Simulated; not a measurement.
# BeBH (triplet): the correlation ladder at scale of all distances = 2.397, cc-pVDZ

Aim: climb from Hartree-Fock through coupled cluster and multireference methods for BeBH (triplet) at one geometry and basis, and see what each rung misses.

The runs use an electronic-structure code, Gaussian basis; cc-pVDZ, core rule «outside noble gas», up to 2 orbitals frozen.

The runs, in order: UHF; CCSD(T) on ROHF; CCSD(T) on UHF; BCCD(T) on ROHF; CISD as a restricted active space (open shells left free, so some higher excitations enter); CCSDT(Q) on ROHF; CCSDT(Q) on UHF; CASSCF and MRCISD+Q, 4 electrons in 4 orbitals; CASSCF and NEVPT2, 4 electrons in 4 orbitals; CASSCF and MRCISD+Q, 6 electrons in 9 orbitals; CASSCF and MRCISD+Q(relaxed), 6 electrons in 9 orbitals; CASSCF and NEVPT2, 6 electrons in 9 orbitals; Full CI.

27 further runs of the same task are left out: 9 for a known fault of the program, 10 that didn't finish, 8 set aside as unsound or not needed. Runs told in other sessions of the task aren't counted.

## (1) The system

The geometry derives from a PBE0/def2-TZVP stationary point (not a proven minimum). All distances are scaled together.

3 atoms, charge 0, spin multiplicity 3.

Atoms are counted from 1 here; the program's logs count them from 0.

No contacts short enough for the rule that draws bonds.

In the tables R marks a restricted open-shell determinant and U an unrestricted one; 'pair' is the active space of 4 electrons in 4 orbitals; 'valence' is the active space of 6 electrons in 9 orbitals; energies count from the table's Hartree-Fock row.

## (2) UHF

Input file in.yaml:

```yaml
crystal:
  periodic: [false, false, false]
  atoms:
    - {symbol: B, position_ang: [0.000000, 0.000000, 0.498111]}
    - {symbol: Be, position_ang: [0.000000, 0.000000, -3.847202]}
    - {symbol: H, position_ang: [0.000000, 0.000000, 3.349091]}
basis:
  gaussian: {orbitals: cc-pVDZ}
magnetization: {spin_polarized: true, initial_magnetization: 2}
hamiltonian: {xc: hf}
output: {orbitals: {seedname: orbitals}}
```

On the command line:

```sh
dft run in.yaml --threads 1 --pin off --events-out ev --progress --plain --max-ram 2393MiB
```

Output:

```text
Functional definition: HF
  name "HF"
  cite "Fock, Z. Phys. 61, 126 (1930) doi:10.1007/BF01340294"
  parent pbe
  exchange = exact_x
  correlation = 0
305 factors; integrals over basis functions are off by at most 5.4e-4 eV
mean field evaluation 1: about -1076.9178 eV, gradient 5.9e0 eV
mean field evaluation 2: about -1076.9185 eV, gradient 5.9e0 eV
mean field evaluation 4: about -1077.6031 eV, gradient 2.8e-1 eV
mean field evaluation 8: about -1077.6056 eV, gradient 1.0e-2 eV
mean field evaluation 16: about -1077.6056 eV, gradient 5.1e-3 eV
mean field evaluation 32: about -1076.9742 eV, gradient 3.6e0 eV
mean field evaluation 64: about -1072.7048 eV, gradient 5.4e0 eV
mean field evaluation 96: about -1077.5833 eV, gradient 4.3e-1 eV
mean field evaluation 128: about -1071.6173 eV, gradient 4.0e0 eV
mean field evaluation 160: about -1077.6135 eV, gradient 7.8e-3 eV
mean field evaluation 192: about -1077.6030 eV, gradient 2.8e-1 eV
mean field evaluation 224: about -1073.7239 eV, gradient 3.3e-1 eV
mean field -1077.61483732 eV, -39.6016148378 hartree, gradient 6.5e-6 eV, S^2 2.142805; 8 other end points of the search recorded, 0 dependent functions left out
reference -1077.61483732 eV, -39.6016148378 hartree; 6, 4 occupied and 27, 29 virtual orbitals, 305 factors
Total energy: -1077.61483732 eV, -39.6016148378 hartree
```

Run time: 0.48 s. Hardware: 1 thread of Arm Neoverse V1, shared host.

From the report: ⟨S²⟩ of the determinant 2.143 (pure triplet: 2.00).

## (3) CCSD(T) on ROHF

in.yaml, as its differences from that of step 2:

```diff
@@ -8,4 +8,4 @@
   gaussian: {orbitals: cc-pVDZ}
-magnetization: {spin_polarized: true, initial_magnetization: 2}
-hamiltonian: {xc: hf}
-output: {orbitals: {seedname: orbitals}}
+magnetization: {spin_polarized: false, initial_magnetization: 2}
+correlation: {method: ccsd_t, electrons: outside_noble_gas}
+output: {forces: true}
```

Launched as before.

Output (excerpt; [...] marks lines left out):

```text
Functional definition: HF
  name "HF"
  cite "Fock, Z. Phys. 61, 126 (1930) doi:10.1007/BF01340294"
  parent pbe
[...]
305 factors; integrals over basis functions are off by at most 5.4e-4 eV
[...]
mean field -1077.50822654 eV, -39.5976969641 hartree, gradient 4.4e-6 eV, S^2 2.000000; 10 other end points of the search recorded, 0 dependent functions left out
[...]
determinant -1077.50822654 eV, -39.5976969641 hartree, with singles and doubles -1080.42967692 eV, -39.7050582854 hartree
determinant -1077.32834822 eV, -39.5910865578 hartree, with singles and doubles -1080.25442825 eV, -39.6986180153 hartree
determinant -1074.04486275 eV, -39.4704206922 hartree, with singles and doubles -1077.80861239 eV, -39.6087359406 hartree
determinant -1074.03609973 eV, -39.4700986574 hartree, with singles and doubles -1077.87210941 eV, -39.6110694127 hartree
[...]
determinant -1077.32834822 eV, -39.5910865578 hartree, with singles and doubles -1080.25386588 eV, -39.6985973486 hartree
2 core orbitals not correlated: weight in the atoms' cores, before any rotation towards them, 1.000 or more for the frozen orbitals, at most 0.000 for the correlated occupied ones
reference -1077.50822654 eV, -39.5976969641 hartree; 4, 2 occupied and 27, 29 virtual orbitals, 305 factors
second order -1.74401185 eV of doubles, -0.06198372 eV of singles
cycle   1  -2.92095345 eV  change   -1.5e-6 eV  update   1.9e-6
[...]
cycle   8  -2.92095410 eV  change    3.0e-8 eV  update   8.3e-8
perturbative correction -0.02745920 eV, -0.0010091070 hartree
[...]
Total energy: -1080.45663984 eV, -39.7060491545 hartree
Atom 0 at     0.000000     0.000000     0.498111 Å, force     0.000000    -0.000000    -0.000408 eV/Å
Atom 1 at     0.000000     0.000000    -3.847202 Å, force    -0.000000     0.000000     0.010257 eV/Å
Atom 2 at     0.000000     0.000000     3.349091 Å, force     0.000000    -0.000000    -0.009849 eV/Å
Dipole moment:    -0.000000    -0.000000    -0.002809 e Å
```

It took 2.3 s on 1 thread of Arm Neoverse V1, shared host.

From the report: correlation -2.9484 eV; T1 0.019; largest double amplitude 0.15.

## (4) CCSD(T) on UHF

in.yaml, as its differences from that of step 3:

```diff
@@ -8,3 +8,3 @@
   gaussian: {orbitals: cc-pVDZ}
-magnetization: {spin_polarized: false, initial_magnetization: 2}
+magnetization: {spin_polarized: true, initial_magnetization: 2}
 correlation: {method: ccsd_t, electrons: outside_noble_gas}
```

Launched as before.

Output (excerpt; [...] marks lines left out):

```text
Functional definition: HF
  name "HF"
  cite "Fock, Z. Phys. 61, 126 (1930) doi:10.1007/BF01340294"
  parent pbe
[...]
305 factors; integrals over basis functions are off by at most 5.4e-4 eV
[...]
mean field -1077.61483732 eV, -39.6016148378 hartree, gradient 3.9e-6 eV, S^2 2.142805; 29 other end points of the search recorded, 0 dependent functions left out
determinant -1077.61483732 eV, -39.6016148378 hartree, with singles and doubles -1080.42993797 eV, -39.7050678786 hartree
determinant -1077.61348239 eV, -39.6015650452 hartree, with singles and doubles -1080.42977573 eV, -39.7050619166 hartree
determinant -1077.43627400 eV, -39.5950527570 hartree, with singles and doubles -1080.25022751 eV, -39.6984636411 hartree
determinant -1076.05579438 eV, -39.5443210666 hartree, with singles and doubles -1077.84067874 eV, -39.6099143569 hartree
[...]
determinant -1077.43627400 eV, -39.5950527570 hartree, with singles and doubles -1080.25643528 eV, -39.6986917724 hartree
2 core orbitals not correlated: weight in the atoms' cores, before any rotation towards them, 1.000 or more for the frozen orbitals, at most 0.000 for the correlated occupied ones
reference -1077.61348239 eV, -39.6015650452 hartree; 4, 2 occupied and 27, 29 virtual orbitals, 305 factors
second order -1.61414983 eV of doubles, -0.00000000 eV of singles
cycle   1  -2.81767348 eV  change   -3.5e-6 eV  update   3.3e-6
[...]
cycle   5  -2.81767933 eV  change   -1.5e-8 eV  update   8.6e-9
perturbative correction -0.02575256 eV, -0.0009463891 hartree
[...]
Total energy: -1080.45691428 eV, -39.7060592398 hartree
Atom 0 at     0.000000     0.000000     0.498111 Å, force     0.000000     0.000000    -0.000657 eV/Å
Atom 1 at     0.000000     0.000000    -3.847202 Å, force     0.000000     0.000000     0.010135 eV/Å
Atom 2 at     0.000000     0.000000     3.349091 Å, force    -0.000000    -0.000000    -0.009479 eV/Å
Dipole moment:     0.000000    -0.000000    -0.002515 e Å
```

It took 6 s on 1 thread of Arm Neoverse V1, shared host.

From the report: ⟨S²⟩ of the determinant 2.141 (pure triplet: 2.00); correlation -2.8434 eV; T1 0.063; largest double amplitude 0.15.

## (5) BCCD(T) on ROHF

in.yaml, as its differences from that of step 4:

```diff
@@ -8,4 +8,3 @@
   gaussian: {orbitals: cc-pVDZ}
-magnetization: {spin_polarized: true, initial_magnetization: 2}
-correlation: {method: ccsd_t, electrons: outside_noble_gas}
-output: {forces: true}
+magnetization: {spin_polarized: false, initial_magnetization: 2}
+correlation: {method: bccd_t, electrons: outside_noble_gas}
```

Launched as before.

Output (excerpt; [...] marks lines left out):

```text
Functional definition: HF
  name "HF"
  cite "Fock, Z. Phys. 61, 126 (1930) doi:10.1007/BF01340294"
  parent pbe
[...]
305 factors; integrals over basis functions are off by at most 5.4e-4 eV
[...]
mean field -1077.50822654 eV, -39.5976969641 hartree, gradient 4.4e-6 eV, S^2 2.000000; 10 other end points of the search recorded, 0 dependent functions left out
[...]
determinant -1077.50822654 eV, -39.5976969641 hartree, with singles and doubles -1080.42967692 eV, -39.7050582854 hartree
determinant -1077.32834822 eV, -39.5910865578 hartree, with singles and doubles -1080.25442825 eV, -39.6986180153 hartree
determinant -1074.04486275 eV, -39.4704206922 hartree, with singles and doubles -1077.80861239 eV, -39.6087359406 hartree
determinant -1074.03609973 eV, -39.4700986574 hartree, with singles and doubles -1077.87210941 eV, -39.6110694127 hartree
determinant -1077.50822654 eV, -39.5976969641 hartree, with singles and doubles -1080.42917847 eV, -39.7050399675 hartree
determinant -1077.32834822 eV, -39.5910865578 hartree, with singles and doubles -1080.25386588 eV, -39.6985973486 hartree
2 core orbitals not correlated: weight in the atoms' cores, before any rotation towards them, 1.000 or more for the frozen orbitals, at most 0.000 for the correlated occupied ones
reference -1077.50822654 eV, -39.5976969641 hartree; 4, 2 occupied and 27, 29 virtual orbitals, 305 factors
second order -1.74401185 eV of doubles, -0.06198372 eV of singles
cycle   1  -2.92401861 eV  change   -3.1e-3 eV  update   1.6e-3
[...]
cycle  10  -2.92212819 eV  change    3.6e-6 eV  update   1.6e-6
perturbative correction -0.02621107 eV, -0.0009632390 hartree
Total energy: -1080.45656580 eV, -39.7060464335 hartree
```

It took 2 s on 1 thread of Arm Neoverse V1, shared host.

From the report: correlation -2.9483 eV; largest double amplitude 0.15.

## (6) CISD as a restricted active space (open shells left free, so some higher excitations enter)

in.yaml, as its differences from that of step 5:

```diff
@@ -9,2 +9,2 @@
 magnetization: {spin_polarized: false, initial_magnetization: 2}
-correlation: {method: bccd_t, electrons: outside_noble_gas}
+correlation: {active_space: {ras: {orbitals: [2, 2, 27], electrons: 6, max_holes: 2, max_particles: 2}, fixed_orbitals: true}}
```

Same command.

Output:

```text
Functional definition: HF
  name "HF"
  cite "Fock, Z. Phys. 61, 126 (1930) doi:10.1007/BF01340294"
  parent pbe
  exchange = exact_x
  correlation = 0
305 factors; integrals over basis functions are off by at most 5.4e-4 eV
mean field evaluation 1: about -1076.7137 eV, gradient 6.1e0 eV
mean field evaluation 2: about -1076.7144 eV, gradient 6.1e0 eV
mean field evaluation 4: about -1077.2452 eV, gradient 3.8e0 eV
mean field evaluation 8: about -1077.5073 eV, gradient 1.9e-1 eV
mean field evaluation 16: about -1073.9357 eV, gradient 2.0e0 eV
mean field evaluation 32: about -1071.9732 eV, gradient 4.9e0 eV
mean field evaluation 64: about -1072.7016 eV, gradient 4.8e0 eV
mean field evaluation 96: about -1077.3283 eV, gradient 1.4e-3 eV
mean field -1077.50822654 eV, -39.5976969641 hartree, gradient 4.4e-6 eV, S^2 2.000000; 9 other end points of the search recorded, 0 dependent functions left out
reference -1077.50822654 eV, -39.5976969641 hartree; 6, 4 occupied and 27, 29 virtual orbitals, 305 factors
state -1080.22452921 eV, -39.6975192460 hartree
Total energy: -1080.22452921 eV, -39.6975192460 hartree
```

It took 0.88 s on 1 thread of Arm Neoverse V1, shared host.

From the report: 8,248 determinants.

## (7) CCSDT(Q) on ROHF

in.yaml, as its differences from that of step 6:

```diff
@@ -9,2 +9,2 @@
 magnetization: {spin_polarized: false, initial_magnetization: 2}
-correlation: {active_space: {ras: {orbitals: [2, 2, 27], electrons: 6, max_holes: 2, max_particles: 2}, fixed_orbitals: true}}
+correlation: {method: ccsdt_q, electrons: outside_noble_gas}
```

The command is unchanged.

Output (excerpt; [...] marks lines left out):

```text
Functional definition: HF
  name "HF"
  cite "Fock, Z. Phys. 61, 126 (1930) doi:10.1007/BF01340294"
  parent pbe
[...]
555 factors; integrals over basis functions are off by at most 2.0e-7 eV
[...]
mean field -1077.50829270 eV, -39.5976993952 hartree, gradient 4.3e-6 eV, S^2 2.000000; 10 other end points of the search recorded, 0 dependent functions left out
[...]
determinant -1077.50829270 eV, -39.5976993952 hartree, with singles and doubles -1080.42981657 eV, -39.7050634173 hartree
determinant -1077.32838140 eV, -39.5910877769 hartree, with singles and doubles -1080.25453759 eV, -39.6986220335 hartree
determinant -1074.04493970 eV, -39.4704235202 hartree, with singles and doubles -1077.80869087 eV, -39.6087388244 hartree
determinant -1074.03618279 eV, -39.4701017095 hartree, with singles and doubles -1077.87219285 eV, -39.6110724794 hartree
determinant -1077.50829270 eV, -39.5976993952 hartree, with singles and doubles -1080.42931799 eV, -39.7050450947 hartree
determinant -1077.32838140 eV, -39.5910877769 hartree, with singles and doubles -1080.25397406 eV, -39.6986013243 hartree
2 core orbitals not correlated: weight in the atoms' cores, before any rotation towards them, 1.000 or more for the frozen orbitals, at most 0.000 for the correlated occupied ones
reference -1077.50829270 eV, -39.5976993952 hartree; 4, 2 occupied and 27, 29 virtual orbitals, 555 factors
second order -1.74406711 eV of doubles, -0.06198238 eV of singles
cycle   1  -2.42480605 eV  change   -6.2e-1 eV  update   9.8e-2
[...]
cycle  25  -2.95967127 eV  change   -1.2e-7 eV  update   6.3e-7
perturbative correction -0.00023810 eV, -0.0000087502 hartree
Total energy: -1080.46820207 eV, -39.7064740586 hartree
```

Wall time 6.5 s (1 thread of Arm Neoverse V1, shared host).

From the report: correlation -2.9599 eV; T1 0.019; largest double amplitude 0.15.

## (8) CCSDT(Q) on UHF

in.yaml, as its differences from that of step 7:

```diff
@@ -8,3 +8,3 @@
   gaussian: {orbitals: cc-pVDZ}
-magnetization: {spin_polarized: false, initial_magnetization: 2}
+magnetization: {spin_polarized: true, initial_magnetization: 2}
 correlation: {method: ccsdt_q, electrons: outside_noble_gas}
```

The command is unchanged.

Output (excerpt; [...] marks lines left out):

```text
Functional definition: HF
  name "HF"
  cite "Fock, Z. Phys. 61, 126 (1930) doi:10.1007/BF01340294"
  parent pbe
[...]
555 factors; integrals over basis functions are off by at most 2.0e-7 eV
[...]
mean field -1077.61491409 eV, -39.6016176593 hartree, gradient 5.2e-6 eV, S^2 2.142886; 29 other end points of the search recorded, 0 dependent functions left out
determinant -1077.61491409 eV, -39.6016176593 hartree, with singles and doubles -1080.43008052 eV, -39.7050731172 hartree
determinant -1077.61355241 eV, -39.6015676183 hartree, with singles and doubles -1080.42991817 eV, -39.7050671509 hartree
determinant -1077.43631579 eV, -39.5950542929 hartree, with singles and doubles -1080.25034453 eV, -39.6984679417 hartree
determinant -1076.05589234 eV, -39.5443246666 hartree, with singles and doubles -1077.84076403 eV, -39.6099174913 hartree
[...]
determinant -1075.42496668 eV, -39.5211385763 hartree, with singles and doubles -1077.00292016 eV, -39.5791272972 hartree
determinant -1077.61491409 eV, -39.6016176593 hartree, with singles and doubles -1080.43154213 eV, -39.7051268305 hartree
determinant -1077.61355241 eV, -39.6015676183 hartree, with singles and doubles -1080.43129127 eV, -39.7051176116 hartree
determinant -1077.43631579 eV, -39.5950542929 hartree, with singles and doubles -1080.25654295 eV, -39.6986957294 hartree
2 core orbitals not correlated: weight in the atoms' cores, before any rotation towards them, 1.000 or more for the frozen orbitals, at most 0.000 for the correlated occupied ones
reference -1077.61355241 eV, -39.6015676183 hartree; 4, 2 occupied and 27, 29 virtual orbitals, 555 factors
second order -1.61415415 eV of doubles, -0.00000000 eV of singles
cycle   1  -2.19529314 eV  change   -5.8e-1 eV  update   9.9e-2
[...]
cycle  28  -2.85456811 eV  change    3.3e-8 eV  update   6.2e-7
perturbative correction -0.00025574 eV, -0.0000093981 hartree
Total energy: -1080.46837626 eV, -39.7064804597 hartree
```

It took 10 s on 1 thread of Arm Neoverse V1, shared host.

From the report: ⟨S²⟩ of the determinant 2.141 (pure triplet: 2.00); correlation -2.8548 eV; T1 0.063; largest double amplitude 0.15.

## (9) CASSCF and MRCISD+Q, 4 electrons in 4 orbitals

in.yaml, as its differences from that of step 8:

```diff
@@ -8,3 +8,3 @@
   gaussian: {orbitals: cc-pVDZ}
-magnetization: {spin_polarized: true, initial_magnetization: 2}
-correlation: {method: ccsdt_q, electrons: outside_noble_gas}
+magnetization: {spin_polarized: false, initial_magnetization: 2}
+correlation: {method: fic_mrcisd_q, electrons: outside_noble_gas, active_space: {window: {electrons: 4, orbitals: 4}}}
```

Same command.

Output (excerpt; [...] marks lines left out):

```text
Functional definition: HF
  name "HF"
  cite "Fock, Z. Phys. 61, 126 (1930) doi:10.1007/BF01340294"
  parent pbe
[...]
305 factors; integrals over basis functions are off by at most 5.4e-4 eV
[...]
mean field -1077.50822654 eV, -39.5976969641 hartree, gradient 4.4e-6 eV, S^2 2.000000; 9 other end points of the search recorded, 0 dependent functions left out
reference -1077.50822654 eV, -39.5976969641 hartree; 6, 4 occupied and 27, 29 virtual orbitals, 305 factors
state -1078.00742058 eV, -39.6160420066 hartree
contracted CI cycle   1: correlation 0.00000000 eV, 0.0000000000 hartree, residual 7.60e0 eV
contracted CI cycle   2: correlation -2.09003073 eV, -0.0768072128 hartree, residual 2.12e0 eV
contracted CI cycle   3: correlation -2.26855390 eV, -0.0833678181 hartree, residual 6.23e-1 eV
contracted CI cycle   4: correlation -2.28016524 eV, -0.0837945271 hartree, residual 2.29e-1 eV
[...]
contracted CI cycle   4: correlation -2.28389570 eV, -0.0839316187 hartree, residual 3.12e-1 eV
contracted CI cycle   5: correlation -2.28680540 eV, -0.0840385483 hartree, residual 1.11e-1 eV
contracted CI cycle   6: correlation -2.28733572 eV, -0.0840580374 hartree, residual 3.51e-2 eV
contracted CI cycle   7: correlation -2.28736719 eV, -0.0840591936 hartree, residual 1.12e-2 eV
contracted CI cycle   8: correlation -2.28737060 eV, -0.0840593190 hartree, residual 3.89e-3 eV
contracted CI cycle   9: correlation -2.28737131 eV, -0.0840593452 hartree, residual 2.32e-3 eV
contracted CI cycle  10: correlation -2.28737155 eV, -0.0840593542 hartree, residual 1.42e-3 eV
contracted CI cycle  11: correlation -2.28737162 eV, -0.0840593566 hartree, residual 6.20e-4 eV
state -1077.99203857 eV, -39.6154767282 hartree; corrected -1080.54514771 eV, -39.7093017587 hartree
state -1078.00742058 eV, -39.6160420066 hartree; corrected -1080.57912780 eV, -39.7105505038 hartree
Total energy: -1080.57912780 eV, -39.7105505038 hartree
```

Run time: 1.8 s. Hardware: 1 thread of Arm Neoverse V1, shared host.

From the report: 16 determinants; active occupations 1.93, 1.00, 1.00, 0.07.

## (10) CASSCF and NEVPT2, 4 electrons in 4 orbitals

in.yaml, as its differences from that of step 9:

```diff
@@ -9,2 +9,2 @@
 magnetization: {spin_polarized: false, initial_magnetization: 2}
-correlation: {method: fic_mrcisd_q, electrons: outside_noble_gas, active_space: {window: {electrons: 4, orbitals: 4}}}
+correlation: {method: sc_nevpt2, electrons: outside_noble_gas, active_space: {window: {electrons: 4, orbitals: 4}}}
```

Launched as before.

Output (excerpt; [...] marks lines left out):

```text
Functional definition: HF
  name "HF"
  cite "Fock, Z. Phys. 61, 126 (1930) doi:10.1007/BF01340294"
  parent pbe
[...]
305 factors; integrals over basis functions are off by at most 5.4e-4 eV
[...]
mean field -1077.50822654 eV, -39.5976969641 hartree, gradient 4.4e-6 eV, S^2 2.000000; 9 other end points of the search recorded, 0 dependent functions left out
reference -1077.50822654 eV, -39.5976969641 hartree; 6, 4 occupied and 27, 29 virtual orbitals, 305 factors
state -1078.00742058 eV, -39.6160420066 hartree
state -1078.00742058 eV, -39.6160420066 hartree; corrected -1079.43374212 eV, -39.6684583563 hartree
state -1077.99203857 eV, -39.6154767282 hartree
state -1077.99203857 eV, -39.6154767282 hartree; corrected -1079.38915112 eV, -39.6668196676 hartree
state -1078.00742058 eV, -39.6160420066 hartree; corrected -1079.43374212 eV, -39.6684583563 hartree
Total energy: -1079.43374212 eV, -39.6684583563 hartree
```

Wall time 1.2 s (1 thread of Arm Neoverse V1, shared host).

From the report: 16 determinants; active occupations 1.93, 1.00, 1.00, 0.07.

[end of part 1 of 2]
